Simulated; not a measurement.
# The cluster Mg4S4−: structure and electronic state

What does the cluster Mg4S4− look like as a doublet, and where do its frontier electrons sit?

The runs use an electronic-structure code, Gaussian basis; UKS PBE0-D4/def2-TZVPD.

Levels to be run: a search for the lowest solution at PBE-D4/def2-SVP; a single point at PBE0-D4/def2-TZVPD.

7 further runs of the same task are left out: 4 that didn't finish, 3 set aside as unsound or not needed. Runs told in other sessions of the task aren't counted.

## (1) The geometry

The doublet was relaxed beforehand with r2SCAN-D4/def2-SVPD. At that level it is the lowest of the isomers that a small search found.

8 atoms, charge -1, spin multiplicity 2.

Atoms are counted from 1 here; the program's logs count them from 0.

Bond lengths: Mg1–S5 2.373 Å, Mg1–S7 2.709 Å, Mg1–S8 2.373 Å, Mg2–S6 2.471 Å, Mg2–S7 2.470 Å, Mg3–S5 2.339 Å, Mg3–S6 2.478 Å, Mg3–S7 2.526 Å, Mg4–S6 2.478 Å, Mg4–S7 2.526 Å, Mg4–S8 2.339 Å. Angles: S5–Mg1–S7 96.7°, S5–Mg1–S8 136.7°, S7–Mg1–S8 96.7°, S6–Mg2–S7 89.9°, S5–Mg3–S6 144.3°, S5–Mg3–S7 102.7°, S6–Mg3–S7 88.5°, S6–Mg4–S7 88.5°, S6–Mg4–S8 144.3°, S7–Mg4–S8 102.7°, Mg1–S5–Mg3 76.2°, Mg2–S6–Mg3 78.1°, Mg2–S6–Mg4 78.1°, Mg3–S6–Mg4 74.3°, Mg1–S7–Mg2 135.5°, Mg1–S7–Mg3 67.4°, Mg1–S7–Mg4 67.4°, Mg2–S7–Mg3 77.2° and more.

The ion is computed in the gas phase, without counter-ions or solvent.

Bonds by kind at the end (by distance):

```
bond  count  shortest (Å)  longest (Å)
Mg–S     11         2.339        2.709
```

## (2) Searching for the lowest solution, PBE-D4/def2-SVP

start.molden holds the orbitals of an earlier run on this state, given as this run's starting guess.

The input, in.yaml:

```yaml
crystal:
  periodic: [false, false, false]
  atoms:
    - {symbol: Mg, position_ang: [1.645918, 1.254586, -0.067560]}
    - {symbol: Mg, position_ang: [-1.125042, -2.600138, 0.605356]}
    - {symbol: Mg, position_ang: [-0.205209, -0.481627, -1.488045]}
    - {symbol: Mg, position_ang: [-0.774323, 0.415736, 1.309681]}
    - {symbol: S, position_ang: [1.346550, 1.007647, -2.408311]}
    - {symbol: S, position_ang: [-2.358026, -0.646957, -0.272282]}
    - {symbol: S, position_ang: [0.962149, -1.279081, 0.605794]}
    - {symbol: S, position_ang: [0.507993, 2.329834, 1.715377]}
basis:
  gaussian: {orbitals: def2-SVP, initial_orbitals: start.molden}
total_charge: -1
magnetization: {spin_polarized: true, initial_magnetization: 1}
hamiltonian: {xc: pbe, dispersion: d4}
output: {orbitals: {seedname: orbitals}}
```

The run is started by

```
dft run in.yaml --threads 4 --pin off --events-out ev --progress --plain --max-ram 4787MiB
```

Log:

```text
Functional definition: PBE
  name "PBE"
  cite "Perdew, Burke & Ernzerhof, Phys. Rev. Lett. 77, 3865 (1996) doi:10.1103/PhysRevLett.77.3865"
  parent pbe
  parameter kappa = 0.804
  parameter beta = 0.06672455060314922
  exchange = pbe_x(kappa = kappa, mu = beta*pi^2/3)
  correlation = pbe_c(beta = beta)
1536 factors; their error is unknown
mean field evaluation 1: about -65032.3757 eV, gradient 2.3e2 eV
mean field evaluation 2: about -65054.7616 eV, gradient 2.7e1 eV
mean field evaluation 4: about -65071.5755 eV, gradient 1.1e1 eV
mean field evaluation 8: about -65078.6041 eV, gradient 3.4e-2 eV
mean field evaluation 16: about -65071.3491 eV, gradient 2.6e1 eV
mean field evaluation 32: about -65078.4689 eV, gradient 1.1e-4 eV
mean field -65078.46892089 eV, -2391.5896210721 hartree, gradient 1.8e-5 eV, S^2 0.751348; 4 other end points of the search recorded, 0 dependent functions left out
reference -65078.46898082 eV, -2391.5896232745 hartree; 57, 56 occupied and 87, 88 virtual orbitals, 1536 factors
Total energy: -65078.96679797 eV, -2391.6079177173 hartree
```

Run time: 9.5 s. Hardware: 4 threads of Arm Neoverse V2, shared host.

Report: HOMO -0.73 eV, LUMO 0.22 eV (over both spins); ⟨S²⟩ 0.751 (pure: 0.75).

## (3) Single point, PBE0-D4/def2-TZVPD

in.yaml: that of step 2 with these lines changed.

```diff
@@ -12,6 +12,7 @@
 basis:
-  gaussian: {orbitals: def2-SVP, initial_orbitals: start.molden}
+  gaussian: {orbitals: def2-TZVPD, initial_orbitals: start.molden}
 total_charge: -1
 magnetization: {spin_polarized: true, initial_magnetization: 1}
-hamiltonian: {xc: pbe, dispersion: d4}
+hamiltonian: {xc: pbe0, dispersion: d4}
+scf: {omitted_lower_state_checks: [starts]}
 output: {orbitals: {seedname: orbitals}}
```

Same command.

Log (excerpt; [...] marks lines left out):

```text
Functional definition: PBE0
  name "PBE0"
  cite "Adamo & Barone, J. Chem. Phys. 110, 6158 (1999) doi:10.1063/1.478522"
  cite "Perdew, Burke & Ernzerhof, Phys. Rev. Lett. 77, 3865 (1996) doi:10.1103/PhysRevLett.77.3865"
  parent pbe
[...]
2492 factors; their error is unknown
the host lacks memory for fits, so the integrals are decomposed
2316 factors; integrals over basis functions are off by at most 1.2e-3 eV
[...]
mean field -65106.67053152 eV, -2392.6260111470 hartree, gradient 8.0e-5 eV, S^2 0.751462; 0 other end points of the search recorded, 0 dependent functions left out
reference -65106.67057672 eV, -2392.6260128082 hartree; 57, 56 occupied and 267, 268 virtual orbitals, 2316 factors
Total energy: -65107.11004425 eV, -2392.6421629421 hartree
Checks for a lower state left out: starts
```

It took 21 s on 4 threads of Arm Neoverse V2, shared host; peak memory 2 GiB.

Report: HOMO -1.60 eV, LUMO 0.70 eV (over both spins); ⟨S²⟩ 0.751 (pure: 0.75).

Mulliken charges, from this run's orbitals:

```
atom  value (e)
 Mg1       0.80
 Mg2       0.54
 Mg3       0.95
 Mg4       0.95
  S5      -1.07
  S6      -1.13
  S7      -0.97
  S8      -1.07
```

Mulliken spin populations:

```
atom  value (e)
 Mg1       0.04
 Mg2       0.64
 Mg3       0.10
 Mg4       0.10
  S5       0.01
  S6       0.03
  S7       0.06
  S8       0.01
```

Largest Mayer bond orders: Mg1–S5 0.76; Mg1–S8 0.76; Mg3–S5 0.76; Mg4–S8 0.76; Mg2–S7 0.62; Mg2–S6 0.49; Mg3–S6 0.41; Mg4–S6 0.41; Mg3–S7 0.21; Mg4–S7 0.21.

## (4) Summary of results

| quantity | value |
| --- | --- |
| point group | Cs |
| commonest bond | Mg–S, 11 of mean length 2.462 Å |
| HOMO, LUMO at PBE0-D4/def2-TZVPD (over both spins) | -1.60, 0.70 eV |
| ⟨S²⟩ | 0.751 |

No usable vibrations, so a minimum isn't proven. Whether this spin is the lowest isn't tested here. The point group is read from a loosely relaxed geometry; soft torsions can leave it below the true symmetry.
